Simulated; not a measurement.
# GaP: a line through an energy map, part 2 of 2

Aim: follow the energy of GaP (P6_3mc, No. 186; 4 atoms in the cell) along one coordinate, lattice constant a (and b), with the other held at lattice constant c = 6.394 Å.

DFT PBE, scalar-relativistic, plane waves, PAW. The steps go on from the part before.

**7. Grid point (3.959 Å, 6.394 Å)**

input.yaml

```yaml
crystal:
  lattice:
    - [3.9591, 0.0, 0.0]
    - [-1.97955, 3.4286811761, 0.0]
    - [0.0, 0.0, 6.3942652649]
  atoms:
    - { symbol: Ga, position: [0.6666666667, 0.3333333333, 0.4999502684] }
    - { symbol: Ga, position: [0.3333333333, 0.6666666667, 0.9999502684] }
    - { symbol: P, position: [0.6666666667, 0.3333333333, 0.8740497316] }
    - { symbol: P, position: [0.3333333333, 0.6666666667, 0.3740497316] }
basis:
  ecutwfc: 420
kpoints:
  mp_grid: { grid: [9, 9, 4] }
hamiltonian:
  xc: pbe
  pseudopotentials: { kind: paw, paw: { folder: soft_1 } }
scf:
  occupations: { method: gaussian, width: 0.05 }
output:
  forces: true
  stress: true
  eigenvalues: true
```

Started as:

```
dft run input.yaml --threads 1 --pin off --max-ram 2048MiB --backend cpu --events-out ev --progress --plain --runs-dir out
```

Output:

```text
Warning: RAYON_NUM_THREADS=1 ignored (pool sized by the plan → 1); use --threads N
Engine: dft, aarch64-unknown-linux-gnu
Pseudopotentials: kind: paw
Pseudopotential: Ga, paw, valence charge 13, recommended cutoff 420 eV (normal), <dir>
Pseudopotential: P, paw, valence charge 5, recommended cutoff 420 eV (normal), <dir>
Functional definition: PBE
  parameter kappa = 0.804
  parameter beta = 0.06672455060314922
  exchange = pbe_x(kappa = kappa, mu = beta*pi^2/3)
  correlation = pbe_c(beta = beta)
Crystal: 4 atoms, lattice volume = 86.799 Å³
Basis set: ecut = 420 eV, 1737 PW (Γ), exchange–correlation on 54×54×90 points (8 copies of the dense FFT grid, shifted against one another)
Bands: 22, of which v1, the nominal top of the filled ones, is band 18 counted from 1 (17 counted from 0)
Symmetry: 12 space group operations
Space group: P63mc (ITA 186), of the structure as read, at distance tolerance 4.4e-5 Å
k-points: 36 of 324 (time reversal used)
Non-local potential: Ga, projectors of the file, l = 0: 2, l = 1: 2, l = 2: 3, l = 3: 1
Non-local potential: P, projectors of the file, l = 0: 2, l = 1: 2, l = 2: 1
PAW form: soft (Blöchl's): semilocal exchange-correlation on the pseudo side does not see the compensation charge
PAW one-centre angular grid: Ga, 590 points (default); XC on 64 Gauss nodes
PAW one-centre angular grid: P, 110 points (default); XC on 64 Gauss nodes
Initial density: superposition of atomic densities (chi_scale 0.1, normalization cell, long waves kept (reshape's long-wave potential 0.00 eV rms))
Initial wavefunctions: pseudopotential atomic-orbital guess
Functional: x = pbe(κ = 0.804, μ = 0.2195149727645171), c = pbe(β = 0.06672455060314922)
SCF iter   1: F=—  HF=-9079.322896 eV  |F-HF|=—  |Δ(HF+E_count)|=         —  Δρ=4.40e-2  dr2=1.34e0  ethr=3.10e-3  ⟨swp⟩=6.7  Hψ=4150  notcnv=0
preconditioner: auto → Resta (q_TF=auto, 2.356 Å⁻¹)  ε∞=4.1  [insulator: Δε(μ)=1.287 eV  Ē_g=13.511 eV  σ=0.050 eV  W_gap=1.00  n_scr=22 (ndim 8)  ℏωp=23.9 eV  f_vac=0.000  D(μ)=0.00/eV (n_scr^D=0)  ε∞_Penn≈4.1]
SCF iter   2: F=—  HF=-9079.097367 eV  |F-HF|=—  |Δ(HF+E_count)|=   2.26e-1  Δρ=2.49e-2  dr2=3.83e-1  ethr=3.10e-3  ⟨swp⟩=2.0  Hψ=1224  notcnv=0
SCF iter   3: F=—  HF=-9079.057942 eV  |F-HF|=—  |Δ(HF+E_count)|=   3.94e-2  Δρ=4.55e-3  dr2=2.19e-2  ethr=1.06e-3  ⟨swp⟩=3.0  Hψ=1584  notcnv=0
SCF iter   4: F=—  HF=-9079.049715 eV  |F-HF|=—  |Δ(HF+E_count)|=   8.23e-3  Δρ=2.06e-3  dr2=5.58e-3  ethr=6.08e-5  ⟨swp⟩=2.0  Hψ=1584  notcnv=0
SCF iter   5: F=—  HF=-9079.049945 eV  |F-HF|=—  |Δ(HF+E_count)|=   2.30e-4  Δρ=9.05e-4  dr2=9.43e-4  ethr=1.55e-5  ⟨swp⟩=2.0  Hψ=1536  notcnv=0
SCF iter   6: F=—  HF=-9079.051324 eV  |F-HF|=—  |Δ(HF+E_count)|=   1.38e-3  Δρ=1.19e-4  dr2=1.76e-5  ethr=2.62e-6  ⟨swp⟩=2.0  Hψ=1111  notcnv=0
SCF iter   7: F=—  HF=-9079.051374 eV  |F-HF|=—  |Δ(HF+E_count)|=   4.92e-5  Δρ=3.59e-5  dr2=1.25e-6  ethr=4.89e-8  ⟨swp⟩=2.2  Hψ=1223  notcnv=0
SCF iter   8: F=-9079.051379 eV  HF=-9079.051379 eV  |F-HF|=7.38e-8  |Δ(HF+E_count)|=   5.07e-6  Δρ=5.94e-6  dr2=3.18e-8  ethr=2.78e-10  ⟨swp⟩=6.1  Hψ=4593  notcnv=0
SCF 1 converged in 8 iterations: F = -9079.051379 eV  dr2 = 3.18e-8
SCF converged after 8 iterations
Free energy (F): -9079.051379 eV
Harris-Foulkes:  -9079.051379 eV  (|F-HF|=7.38e-8)
Internal energy: -9079.051379 eV  (E = F + TS)
E sigma→0 (E₀):  -9079.051379 eV
Fermi energy:    6.814916 eV
--- Per-component energies (eV) ---
  E_band       = -141.957673
  E_kinetic    = 357.509760
  E_local      = -3449.544988  (includes V_loc(G=0)·N_el)
  E_nonlocal   = -120.780104
  E_hartree    = 2066.932948
  E_xc         = -270.677546
  E_vxc        = -231.664403  (∫ρ·V_xc dr)
  E_paw        = -5100.412911  (= ΣΔE_a)
  E_vpaw       = -831.344773  (= ΣTr[D̂ρ^β])
  E_aug_tail   = -0.000453  (compensation charges beyond the density's cutoff)
  E_ewald      = -2562.078084
  E_smearing   = -0.000000  (= −TS)
  E_closure    = 0.000000  (closes the sum)
  Σ components = -9079.051379   (vs F -9079.051379, Δ=0.00e0)
--- Forces (eV/Å), atoms counted from 1 ---
  atom   1  Ga     0.00000000    -0.00000000    -0.13980082
  atom   2  Ga     0.00000000     0.00000000    -0.13980082
  atom   3  P     -0.00000000     0.00000000     0.13979404
  atom   4  P      0.00000000    -0.00000000     0.13979404
  max |Σ_I F_I| component: 1.36e-5 eV/Å
--- Stress (GPa, compression-positive) ---
       -3.723811       0.000000       0.000000
       -0.000000      -3.723811      -0.000000
        0.000000       0.000000      -0.598698
  P = ⅓ Tr σ = -2.6821 GPa (-26.821 kbar)
--- Band table (eV; the first three rows and the last of 36) ---
  k-point 0: bands = ["-8.2788", "-8.2130", "-8.2050", "-8.2050", "-8.1928", "-8.1928", "-8.1391", "-8.1391", "-8.1215", "-8.1215", "-5.7745", "-3.8329", "-0.0662", "5.0951", "5.0951", "6.1852", "6.3023", "6.3023", "7.3258", "7.6226", "9.9070", "9.9070"]
  k-point 1: bands = ["-8.2693", "-8.2228", "-8.2037", "-8.2037", "-8.1950", "-8.1950", "-8.1360", "-8.1360", "-8.1236", "-8.1236", "-5.5845", "-4.2894", "0.7390", "4.5926", "5.2378", "5.2378", "6.0786", "6.0786", "7.5339", "8.5349", "10.1160", "10.1160"]
  k-point 2: bands = ["-8.2463", "-8.2463", "-8.1998", "-8.1998", "-8.1998", "-8.1998", "-8.1294", "-8.1294", "-8.1294", "-8.1294", "-5.0433", "-5.0433", "2.5038", "2.5038", "5.6202", "5.6202", "5.6202", "5.6202", "8.1116", "8.1116", "10.6637", "10.6637"]
  k-point 35: bands = ["-8.2824", "-8.2824", "-8.1785", "-8.1785", "-8.1773", "-8.1773", "-8.1335", "-8.1335", "-8.1319", "-8.1319", "-3.3126", "-3.3126", "-0.0599", "-0.0599", "2.7369", "2.7369", "4.7761", "4.7761", "8.8022", "8.8022", "11.2622", "11.2622"]
```

Run time: 13 s. Hardware: 1 thread of Arm Neoverse N1, shared host; peak memory 0.32 GiB.

Energy on the map's scale: 10 meV/atom.

**8. Point (3.998 Å, 6.394 Å)**

Changes to input.yaml since step 7:

```diff
@@ -2,4 +2,4 @@
   lattice:
-    - [3.9591, 0.0, 0.0]
-    - [-1.97955, 3.4286811761, 0.0]
+    - [3.9979, 0.0, 0.0]
+    - [-1.99895, 3.4622829618, 0.0]
     - [0.0, 0.0, 6.3942652649]
```

Started as:

```
dft run input.yaml --threads 1 --pin off --max-ram 2048MiB --backend cpu --events-out ev --progress --plain --runs-dir out
```

Output:

```text
Warning: RAYON_NUM_THREADS=1 ignored (pool sized by the plan → 1); use --threads N
Engine: dft, aarch64-unknown-linux-gnu
Pseudopotentials: kind: paw
Pseudopotential: Ga, paw, valence charge 13, recommended cutoff 420 eV (normal), <dir>
Pseudopotential: P, paw, valence charge 5, recommended cutoff 420 eV (normal), <dir>
Functional definition: PBE
  parameter kappa = 0.804
  parameter beta = 0.06672455060314922
  exchange = pbe_x(kappa = kappa, mu = beta*pi^2/3)
  correlation = pbe_c(beta = beta)
Crystal: 4 atoms, lattice volume = 88.509 Å³
Basis set: ecut = 420 eV, 1761 PW (Γ), exchange–correlation on 54×54×90 points (8 copies of the dense FFT grid, shifted against one another)
Bands: 22, of which v1, the nominal top of the filled ones, is band 18 counted from 1 (17 counted from 0)
Symmetry: 12 space group operations
Space group: P63mc (ITA 186), of the structure as read, at distance tolerance 4.5e-5 Å
k-points: 36 of 324 (time reversal used)
Non-local potential: Ga, projectors of the file, l = 0: 2, l = 1: 2, l = 2: 3, l = 3: 1
Non-local potential: P, projectors of the file, l = 0: 2, l = 1: 2, l = 2: 1
PAW form: soft (Blöchl's): semilocal exchange-correlation on the pseudo side does not see the compensation charge
PAW one-centre angular grid: Ga, 590 points (default); XC on 64 Gauss nodes
PAW one-centre angular grid: P, 110 points (default); XC on 64 Gauss nodes
Initial density: superposition of atomic densities (chi_scale 0.1, normalization cell, long waves kept (reshape's long-wave potential 0.00 eV rms))
Initial wavefunctions: pseudopotential atomic-orbital guess
Functional: x = pbe(κ = 0.804, μ = 0.2195149727645171), c = pbe(β = 0.06672455060314922)
SCF iter   1: F=—  HF=-9079.267151 eV  |F-HF|=—  |Δ(HF+E_count)|=         —  Δρ=4.34e-2  dr2=1.32e0  ethr=3.10e-3  ⟨swp⟩=6.7  Hψ=4139  notcnv=0
preconditioner: auto → Resta (q_TF=auto, 2.348 Å⁻¹)  ε∞=4.1  [insulator: Δε(μ)=1.168 eV  Ē_g=13.443 eV  σ=0.050 eV  W_gap=1.00  n_scr=22 (ndim 8)  ℏωp=23.7 eV  f_vac=0.000  D(μ)=0.00/eV (n_scr^D=0)  ε∞_Penn≈4.1]
SCF iter   2: F=—  HF=-9079.046639 eV  |F-HF|=—  |Δ(HF+E_count)|=   2.21e-1  Δρ=2.45e-2  dr2=3.74e-1  ethr=3.10e-3  ⟨swp⟩=2.0  Hψ=1224  notcnv=0
SCF iter   3: F=—  HF=-9079.009008 eV  |F-HF|=—  |Δ(HF+E_count)|=   3.76e-2  Δρ=4.43e-3  dr2=2.17e-2  ethr=1.04e-3  ⟨swp⟩=3.0  Hψ=1584  notcnv=0
SCF iter   4: F=—  HF=-9079.001498 eV  |F-HF|=—  |Δ(HF+E_count)|=   7.51e-3  Δρ=2.02e-3  dr2=5.47e-3  ethr=6.04e-5  ⟨swp⟩=2.0  Hψ=1585  notcnv=0
SCF iter   5: F=—  HF=-9079.001674 eV  |F-HF|=—  |Δ(HF+E_count)|=   1.76e-4  Δρ=8.91e-4  dr2=9.48e-4  ethr=1.52e-5  ⟨swp⟩=2.0  Hψ=1511  notcnv=0
SCF iter   6: F=—  HF=-9079.003079 eV  |F-HF|=—  |Δ(HF+E_count)|=   1.40e-3  Δρ=1.18e-4  dr2=1.80e-5  ethr=2.63e-6  ⟨swp⟩=2.0  Hψ=1120  notcnv=0
SCF iter   7: F=—  HF=-9079.003124 eV  |F-HF|=—  |Δ(HF+E_count)|=   4.57e-5  Δρ=3.56e-5  dr2=1.27e-6  ethr=5.01e-8  ⟨swp⟩=2.1  Hψ=1117  notcnv=0
SCF iter   8: F=-9079.003130 eV  HF=-9079.003130 eV  |F-HF|=7.53e-8  |Δ(HF+E_count)|=   5.20e-6  Δρ=6.16e-6  dr2=3.26e-8  ethr=2.78e-10  ⟨swp⟩=6.1  Hψ=4678  notcnv=0
SCF 1 converged in 8 iterations: F = -9079.003130 eV  dr2 = 3.26e-8
SCF converged after 8 iterations
Free energy (F): -9079.003130 eV
Harris-Foulkes:  -9079.003130 eV  (|F-HF|=7.53e-8)
Internal energy: -9079.003130 eV  (E = F + TS)
E sigma→0 (E₀):  -9079.003130 eV
Fermi energy:    6.522088 eV
--- Per-component energies (eV) ---
  E_band       = -148.733929
  E_kinetic    = 356.419940
  E_local      = -3475.798198  (includes V_loc(G=0)·N_el)
  E_nonlocal   = -120.977938
  E_hartree    = 2076.850025
  E_xc         = -270.142709
  E_vxc        = -230.948462  (∫ρ·V_xc dr)
  E_paw        = -5100.293269  (= ΣΔE_a)
  E_vpaw       = -831.131759  (= ΣTr[D̂ρ^β])
  E_aug_tail   = -0.000396  (compensation charges beyond the density's cutoff)
  E_ewald      = -2545.060585
  E_smearing   = -0.000000  (= −TS)
  E_closure    = -0.000000  (closes the sum)
  Σ components = -9079.003130   (vs F -9079.003130, Δ=0.00e0)
--- Forces (eV/Å), atoms counted from 1 ---
  atom   1  Ga     0.00000000    -0.00000000    -0.19488011
  atom   2  Ga     0.00000000     0.00000000    -0.19488011
  atom   3  P      0.00000000     0.00000000     0.19487450
  atom   4  P      0.00000000    -0.00000000     0.19487450
  max |Σ_I F_I| component: 1.12e-5 eV/Å
--- Stress (GPa, compression-positive) ---
       -5.284722       0.000000       0.000000
        0.000000      -5.284722       0.000000
        0.000000      -0.000000      -0.858491
  P = ⅓ Tr σ = -3.8093 GPa (-38.093 kbar)
--- Band table (eV; the first three rows and the last of 36) ---
  k-point 0: bands = ["-8.4817", "-8.4194", "-8.4095", "-8.4095", "-8.3978", "-8.3978", "-8.3486", "-8.3486", "-8.3314", "-8.3314", "-5.8683", "-3.9362", "-0.2079", "4.8576", "4.8576", "5.9689", "6.0714", "6.0714", "6.9708", "7.2426", "9.6443", "9.6443"]
  k-point 1: bands = ["-8.4726", "-8.4285", "-8.4083", "-8.4083", "-8.4000", "-8.4000", "-8.3456", "-8.3456", "-8.3335", "-8.3335", "-5.6795", "-4.3911", "0.5894", "4.3824", "5.0009", "5.0009", "5.8461", "5.8461", "7.1839", "8.1700", "9.8538", "9.8538"]
  k-point 2: bands = ["-8.4506", "-8.4506", "-8.4046", "-8.4046", "-8.4046", "-8.4046", "-8.3391", "-8.3391", "-8.3391", "-8.3391", "-5.1416", "-5.1416", "2.3307", "2.3307", "5.3850", "5.3850", "5.3850", "5.3850", "7.7721", "7.7721", "10.4038", "10.4038"]
  k-point 35: bands = ["-8.4821", "-8.4821", "-8.3866", "-8.3866", "-8.3836", "-8.3836", "-8.3432", "-8.3432", "-8.3416", "-8.3416", "-3.4989", "-3.4989", "-0.2046", "-0.2046", "2.6147", "2.6147", "4.6115", "4.6115", "8.5891", "8.5891", "11.0837", "11.0837"]
```

Run time: 13 s. Hardware: 1 thread of Arm Neoverse N1, shared host; peak memory 0.32 GiB.

That is 22 meV/atom from the zero.

**9. Results**

What follows sums up all 2 parts.

```
lattice constant a (and b) (Å)  step  energy (meV/atom)  slope (meV/atom per Å)  pressure (GPa)  band gap on the k-mesh (eV)  largest force on an atom (eV/Å)
                         3.765     3                 28                    −494             5.5                         1.58                             0.30
                         3.804     4                 12                    −314             3.5                         1.57                             0.19
                         3.843     5                2.9                    −151             1.7                         1.43                             0.09
                         3.881     –                  0                      −2             0.0                         1.29                             0.00
                         3.920     6                2.6                     133            −1.4                         1.15                             0.07
                         3.959     7                 10                     255            −2.7                         1.02                             0.14
                         3.998     8                 22                     365            −3.8                         0.90                             0.20
```

Energies count from the relaxed crystal. Rows without a step come from runs not printed here or follow by symmetry. Slopes come from the forces (and the stress, where the cell changes), not from differences of energies.

What this shows: Along the line the energy is lowest at 3.881 Å, 0 meV/atom from the zero. Energies and slopes round the minimum, fitted together, put the minimum at 3.8821 Å, with a curvature of about 3700 meV/atom per Å². The highest point computed, at 3.765 Å, lies 28 meV/atom above the lowest. This is one cut through a surface in two coordinates; it holds the lowest point sampled, which need not be a minimum. 

The gaps are Kohn-Sham values of a semilocal functional, not quasiparticle or optical gaps. Such gaps usually fall short of the measured ones.
